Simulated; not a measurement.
# RbMnF3 (Pm-3m): from the listed cell to zero pressure, part 2 of 2

Aim: the volume at which the pressure of RbMnF3 (Pm-3m) vanishes.

DFT PBE, scalar-relativistic, plane waves, PAW. Earlier steps stand in the parts before.

## (4) A new volume, run 3

Input file input.yaml:

```yaml
crystal:
  lattice:
    - [4.3013324922, 0.0, 0.0]
    - [0.0, 4.3013324922, 0.0]
    - [0.0, 0.0, 4.3013324922]
  atoms:
    - { symbol: Rb, position: [0.0, 0.0, 0.0] }
    - { symbol: Mn, position: [0.5, 0.5, 0.5], spin: 4.62 }
    - { symbol: F, position: [0.5, 0.0, 0.5] }
    - { symbol: F, position: [0.5, 0.5, 0.0] }
    - { symbol: F, position: [0.0, 0.5, 0.5] }
basis:
  ecutwfc: 420
  ecutrho_ratio: 4
kpoints:
  mp_grid: { grid: [8, 8, 8] }
hamiltonian:
  xc: pbe
scf:
  occupations: { method: gaussian, width: 0.05 }
output:
  forces: true
  stress: true
  eigenvalues: true
  populations: true
magnetization:
  spin_polarized: true
```

Run with:

```
> dft run input.yaml --threads 2 --pin off --max-ram 5120MiB --backend cpu --events-out ev --progress --plain --runs-dir out
```

What it wrote:

```text
Warning: RAYON_NUM_THREADS=2 ignored (pool sized by the plan → 2); use --threads N
Engine: dft, aarch64-unknown-linux-gnu
Pseudopotentials: kind: paw
Pseudopotential: Rb, paw, valence charge 9, recommended cutoff 420 eV (normal), Rb.paw
Pseudopotential: Mn, paw, valence charge 15, recommended cutoff 420 eV (normal), Mn.paw
Pseudopotential: F, paw, valence charge 7, recommended cutoff 420 eV (normal), F.paw
Functional definition: PBE
  parameter kappa = 0.804
  parameter beta = 0.06672455060314922
  exchange = pbe_x(kappa = kappa, mu = beta*pi^2/3)
  correlation = pbe_c(beta = beta)
Crystal: 5 atoms, lattice volume = 79.581 Å³
Basis set: ecut = 420 eV, 1551 PW (Γ), exchange–correlation on 60×60×60 points (8 copies of the dense FFT grid, shifted against one another)
Bands: 30, of which v1, the nominal top of the filled ones, is band 23 counted from 1 (22 counted from 0)
Symmetry: 48 space group operations
Space group: Pm-3m (ITA 221), of the structure as read, at distance tolerance 4.3e-5 Å
Magnetic group: BNS 221.92 (UNI 1594), of the structure as read, at distance tolerance 4.3e-5 Å
k-points: 35 of 512
Non-local potential: Rb, projectors of the file, l = 0: 3, l = 1: 2, l = 2: 2
Non-local potential: Mn, projectors of the file, l = 0: 3, l = 1: 2, l = 2: 3, l = 3: 1
Non-local potential: F, projectors of the file, l = 0: 2, l = 1: 2, l = 2: 1
PAW form: soft (Blöchl's): semilocal exchange-correlation on the pseudo side does not see the compensation charge
PAW one-centre angular grid: Rb, 110 points (default); XC on 64 Gauss nodes
PAW one-centre angular grid: Mn, 590 points (default); XC on 64 Gauss nodes
PAW one-centre angular grid: F, 110 points (default); XC on 64 Gauss nodes
Initial density: superposition of atomic densities (chi_scale 0.1, normalization cell, long waves kept (reshape's long-wave potential 0.00 eV rms))
Starting moments: Σ|m| = 4.62 μB on 1 of 5 sites
Initial wavefunctions: pseudopotential atomic-orbital guess
Functional: x = pbe(κ = 0.804, μ = 0.2195149727645171), c = pbe(β = 0.06672455060314922)
SCF iter   1: F=—  HF=-9603.779300 eV  |F-HF|=—  |Δ(HF+E_count)|=         —  Δρ=1.67e-1 (↑1.27e-1 ↓1.67e-1)  dr2=6.11e1  dr2_m=4.22e-1  M=4.201 μB ∫|m|=4.201 μB  β_m=0.30  ethr=3.10e-3  ⟨swp⟩=6.4  Hψ=9151  notcnv=0
Mixer restart at iter 1: flushing history
preconditioner: auto → Resta (q_TF=auto, 2.481 Å⁻¹)  ε∞=5.2  [insulator: Δε(μ)=0.092 eV  Ē_g=12.021 eV  σ=0.050 eV  W_gap=0.77  n_scr=18 (ndim 8)  ℏωp=24.6 eV  f_vac=0.007  D(μ)=1.52/eV (n_scr^D=6)  ε∞_Penn≈5.2]
spin=Collinear: Resta preconditioning applied to the charge; magnetization (m = ρ↑ − ρ↓) channel mixes plain (no charge-response kernel on spin).
SCF iter   2: F=—  HF=-9596.550267 eV  |F-HF|=—  |Δ(HF+E_count)|=    7.23e0  Δρ=4.40e-2 (↑4.40e-2 ↓2.20e-2)  dr2=2.35e0  dr2_m=4.89e-1  M=5.000 μB ∫|m|=5.000 μB  β_m=0.31  ethr=3.10e-3  ⟨swp⟩=3.8  Hψ=5282  notcnv=0  defer=184
SCF iter   3: F=—  HF=-9596.034907 eV  |F-HF|=—  |Δ(HF+E_count)|=   5.15e-1  Δρ=2.71e-2 (↑2.71e-2 ↓1.65e-2)  dr2=1.00e0  dr2_m=1.97e-1  M=5.000 μB ∫|m|=5.002 μB  β_m=0.59  ethr=3.10e-3  ⟨swp⟩=2.4  Hψ=3028  notcnv=0  defer=195
SCF iter   4: F=—  HF=-9595.679229 eV  |F-HF|=—  |Δ(HF+E_count)|=   3.56e-1  Δρ=5.45e-3 (↑4.70e-3 ↓5.45e-3)  dr2=5.94e-2  dr2_m=7.68e-4  M=5.000 μB ∫|m|=5.007 μB  β_m=0.80  ethr=2.23e-3  ⟨swp⟩=3.0  Hψ=4487  notcnv=0  defer=183
SCF iter   5: F=—  HF=-9595.700606 eV  |F-HF|=—  |Δ(HF+E_count)|=   2.14e-2  Δρ=2.64e-3 (↑1.71e-3 ↓2.64e-3)  dr2=1.13e-2  dr2_m=4.15e-4  M=5.000 μB ∫|m|=5.007 μB  β_m=0.83  ethr=1.32e-4  ⟨swp⟩=3.0  Hψ=4118  notcnv=0  defer=183
SCF iter   6: F=—  HF=-9595.699961 eV  |F-HF|=—  |Δ(HF+E_count)|=   6.45e-4  Δρ=8.08e-4 (↑6.95e-4 ↓8.08e-4)  dr2=1.52e-3  dr2_m=2.88e-5  M=5.000 μB ∫|m|=5.007 μB  β_m=0.75  ethr=2.52e-5  ⟨swp⟩=2.3  Hψ=3680  notcnv=0  defer=173
SCF iter   7: F=—  HF=-9595.699555 eV  |F-HF|=—  |Δ(HF+E_count)|=   4.06e-4  Δρ=4.53e-4 (↑4.53e-4 ↓3.59e-4)  dr2=2.57e-4  dr2_m=7.22e-5  M=5.000 μB ∫|m|=5.006 μB  β_m=0.87  ethr=3.38e-6  ⟨swp⟩=2.0  Hψ=3853  notcnv=0  defer=173
SCF iter   8: F=—  HF=-9595.699560 eV  |F-HF|=—  |Δ(HF+E_count)|=   5.18e-6  Δρ=6.26e-5 (↑6.25e-5 ↓6.26e-5)  dr2=7.64e-6  dr2_m=1.32e-6  M=5.000 μB ∫|m|=5.006 μB  β_m=0.94  ethr=5.72e-7  ⟨swp⟩=2.2  Hψ=3355  notcnv=0  defer=173
SCF iter   9: F=—  HF=-9595.699294 eV  |F-HF|=—  |Δ(HF+E_count)|=   2.65e-4  Δρ=2.23e-5 (↑2.23e-5 ↓1.91e-5)  dr2=1.18e-6  dr2_m=4.08e-8  M=5.000 μB ∫|m|=5.006 μB  β_m=0.97  ethr=1.70e-8  ⟨swp⟩=2.0  Hψ=3675  notcnv=0  defer=173
SCF iter  10: F=—  HF=-9595.699294 eV  |F-HF|=—  |Δ(HF+E_count)|=   1.72e-7  Δρ=5.20e-6 (↑5.20e-6 ↓4.26e-6)  dr2=6.57e-8  dr2_m=4.21e-9  M=5.000 μB ∫|m|=5.006 μB  β_m=0.98  ethr=2.62e-9  ⟨swp⟩=2.5  Hψ=3347  notcnv=0  defer=173
SCF iter  11: F=-9595.699294 eV  HF=-9595.699294 eV  |F-HF|=5.62e-9  |Δ(HF+E_count)|=   4.42e-8  Δρ=1.12e-6 (↑1.08e-6 ↓1.12e-6)  dr2=4.42e-9  dr2_m=6.32e-11  M=5.000 μB ∫|m|=5.006 μB  ethr=1.46e-10  ⟨swp⟩=9.0  Hψ=9327  notcnv=0
SCF 1 converged in 11 iterations: F = -9595.699294 eV  dr2 = 4.42e-9
SCF converged after 11 iterations
Magnetization: 5.0000 μB (25.0000 up, 20.0000 down)
Absolute magnetization: 5.0064 μB (∫|ρ↑−ρ↓|, with the PAW one-centre terms)
Spin contamination: 0.0037 ħ² per cell (⟨S²⟩ above its minimum at these occupations)
Per-site moments (μB) at R_I (Å): [(0.0008294505308991109, 1.2546193165162192), (4.222830249939696, 0.8871498265162502), (0.07161149967450683, 0.8871498265162502), (0.07161149967450674, 0.8871498265162502), (0.07161149967450713, 0.8871498265162502)]
Free energy (F): -9595.699294 eV
Harris-Foulkes:  -9595.699294 eV  (|F-HF|=5.62e-9)
Internal energy: -9595.699294 eV  (E = F + TS)
E sigma→0 (E₀):  -9595.699294 eV
Fermi energy:    7.740845 eV
--- Per-component energies (eV) ---
  E_band       = -494.250803
  E_kinetic    = 1110.688667
  E_local      = -5031.119004  (includes V_loc(G=0)·N_el)
  E_nonlocal   = 650.171570
  E_hartree    = 1954.834248
  E_xc         = -481.066928
  E_vxc        = -585.566989  (∫ρ·V_xc dr)
  E_paw        = -4528.979062  (= ΣΔE_a)
  E_vpaw       = -548.102444  (= ΣTr[D̂ρ^β])
  E_aug_tail   = 0.006149  (compensation charges beyond the density's cutoff)
  E_ewald      = -3270.234935
  E_smearing   = -0.000000  (= −TS)
  E_closure    = -0.000000  (closes the sum)
  Σ components = -9595.699294   (vs F -9595.699294, Δ=0.00e0)
--- Forces (eV/Å), atoms counted from 1 ---
  atom   1  Rb    -0.00000000    -0.00000000     0.00000000
  atom   2  Mn    -0.00000000    -0.00000000     0.00000000
  atom   3  F      0.00000000    -0.00000000    -0.00000000
  atom   4  F      0.00000000    -0.00000000     0.00000000
  atom   5  F      0.00000000    -0.00000000    -0.00000000
  max |Σ_I F_I| component: 1.01e-28 eV/Å
--- Stress (GPa, compression-positive) ---
        0.000886      -0.000000      -0.000000
       -0.000000       0.000886       0.000000
        0.000000       0.000000       0.000886
  P = ⅓ Tr σ = 0.0009 GPa (0.009 kbar)
--- Band table (eV; the first three rows and the last of 70) ---
  k-point 0 ↑: bands = ["-74.4014", "-43.1727", "-43.1727", "-43.1727", "-19.6507", "-16.9020", "-16.5903", "-16.5903", "-3.7459", "-3.7459", "-3.7459", "0.8126", "0.8126", "0.8126", "2.2152", "2.2152", "2.2152", "2.4282", "2.4282", "2.4282", "4.4542", "4.4542", "4.4542", "4.9902", "4.9902", "8.5540", "12.3813", "12.3813", "14.7427", "15.1459"]
  k-point 1 ↑: bands = ["-74.4014", "-43.1729", "-43.1727", "-43.1727", "-19.6454", "-16.8937", "-16.5961", "-16.5898", "-3.7505", "-3.7352", "-3.7352", "0.6914", "0.8167", "0.8167", "2.1591", "2.1591", "2.1910", "2.2610", "2.3875", "2.3875", "4.4563", "4.5409", "4.5409", "4.9910", "5.1857", "8.8195", "12.4989", "12.5389", "14.7081", "15.0636"]
  k-point 2 ↑: bands = ["-74.4014", "-43.1734", "-43.1726", "-43.1726", "-19.6323", "-16.8739", "-16.6097", "-16.5885", "-3.7613", "-3.7088", "-3.7088", "0.4075", "0.8272", "0.8272", "1.9547", "2.0161", "2.0161", "2.1331", "2.3151", "2.3151", "4.4613", "4.7320", "4.7320", "4.9928", "5.5488", "9.5469", "12.7801", "12.7963", "14.7791", "14.8987"]
  k-point 34 ↓: bands = ["-69.3324", "-38.2077", "-38.2077", "-38.2077", "-19.5772", "-16.5070", "-16.5070", "-16.5070", "-3.9841", "-3.9841", "-3.9841", "-0.2533", "1.1584", "1.1584", "1.6412", "1.6412", "1.6412", "2.7726", "2.7726", "2.7726", "9.5127", "9.5127", "9.5127", "10.8834", "10.8834", "12.4908", "12.4908", "12.4908", "15.9844", "16.0149"]
--- Löwdin populations: 5 sites ---
  site symbol       q [e]    m [muB]
     0     Rb      8.1657     0.0024
     1     Mn     13.6139     4.7318
     2      F      7.6848     0.0822
     3      F      7.6848     0.0822
     4      F      7.6848     0.0822
  spilling = 0.003689 (of n_electrons = 45.000000)
```

Wall time 7.2 s (2 threads of Arm Neoverse V2, shared host); peak memory 0.44 GiB.

This gives: volume 15.916 Å³/atom, pressure 0.00 GPa, mesh gap 1.63 eV, moments in the atoms' spheres Mn 4.22; F 0.07 μB.

## (5) The runs together

```tsv
run	functional	volume (Å³/atom)	pressure (GPa)	energy from the first of its functional (meV/atom)	k mesh
1	PBE	15.164	3.29	0.0	8×8×8
2	PBE	15.497	1.73	-5.2	8×8×8
3	PBE	15.916	0.00	-7.4	8×8×8
```

## (6) Summary of results

The summary covers parts 1 to 2. Changes of volume or cell count from the first structure of part 1.

| quantity | value |
| --- | --- |
| volume | 15.916 Å³/atom |
| pressure | 0.00 GPa |
| conventional cell | a = 4.301 Å, b = 4.301 Å, c = 4.301 Å, α = 90.00°, β = 90.00°, γ = 90.00° |
| gap on the mesh | 1.63 eV |
| moments in the spheres | Mn 4.22; F 0.07 μB |

**Reading.** The volume went from 15.16 to 15.92 Å³/atom (+5.0 %), where 0.00 GPa is left. Only the order of the starting moments is followed; others weren't tried in this session.

These are semilocal Kohn-Sham gaps, which aren't the measured quantity. Such gaps usually fall short of the measured ones.
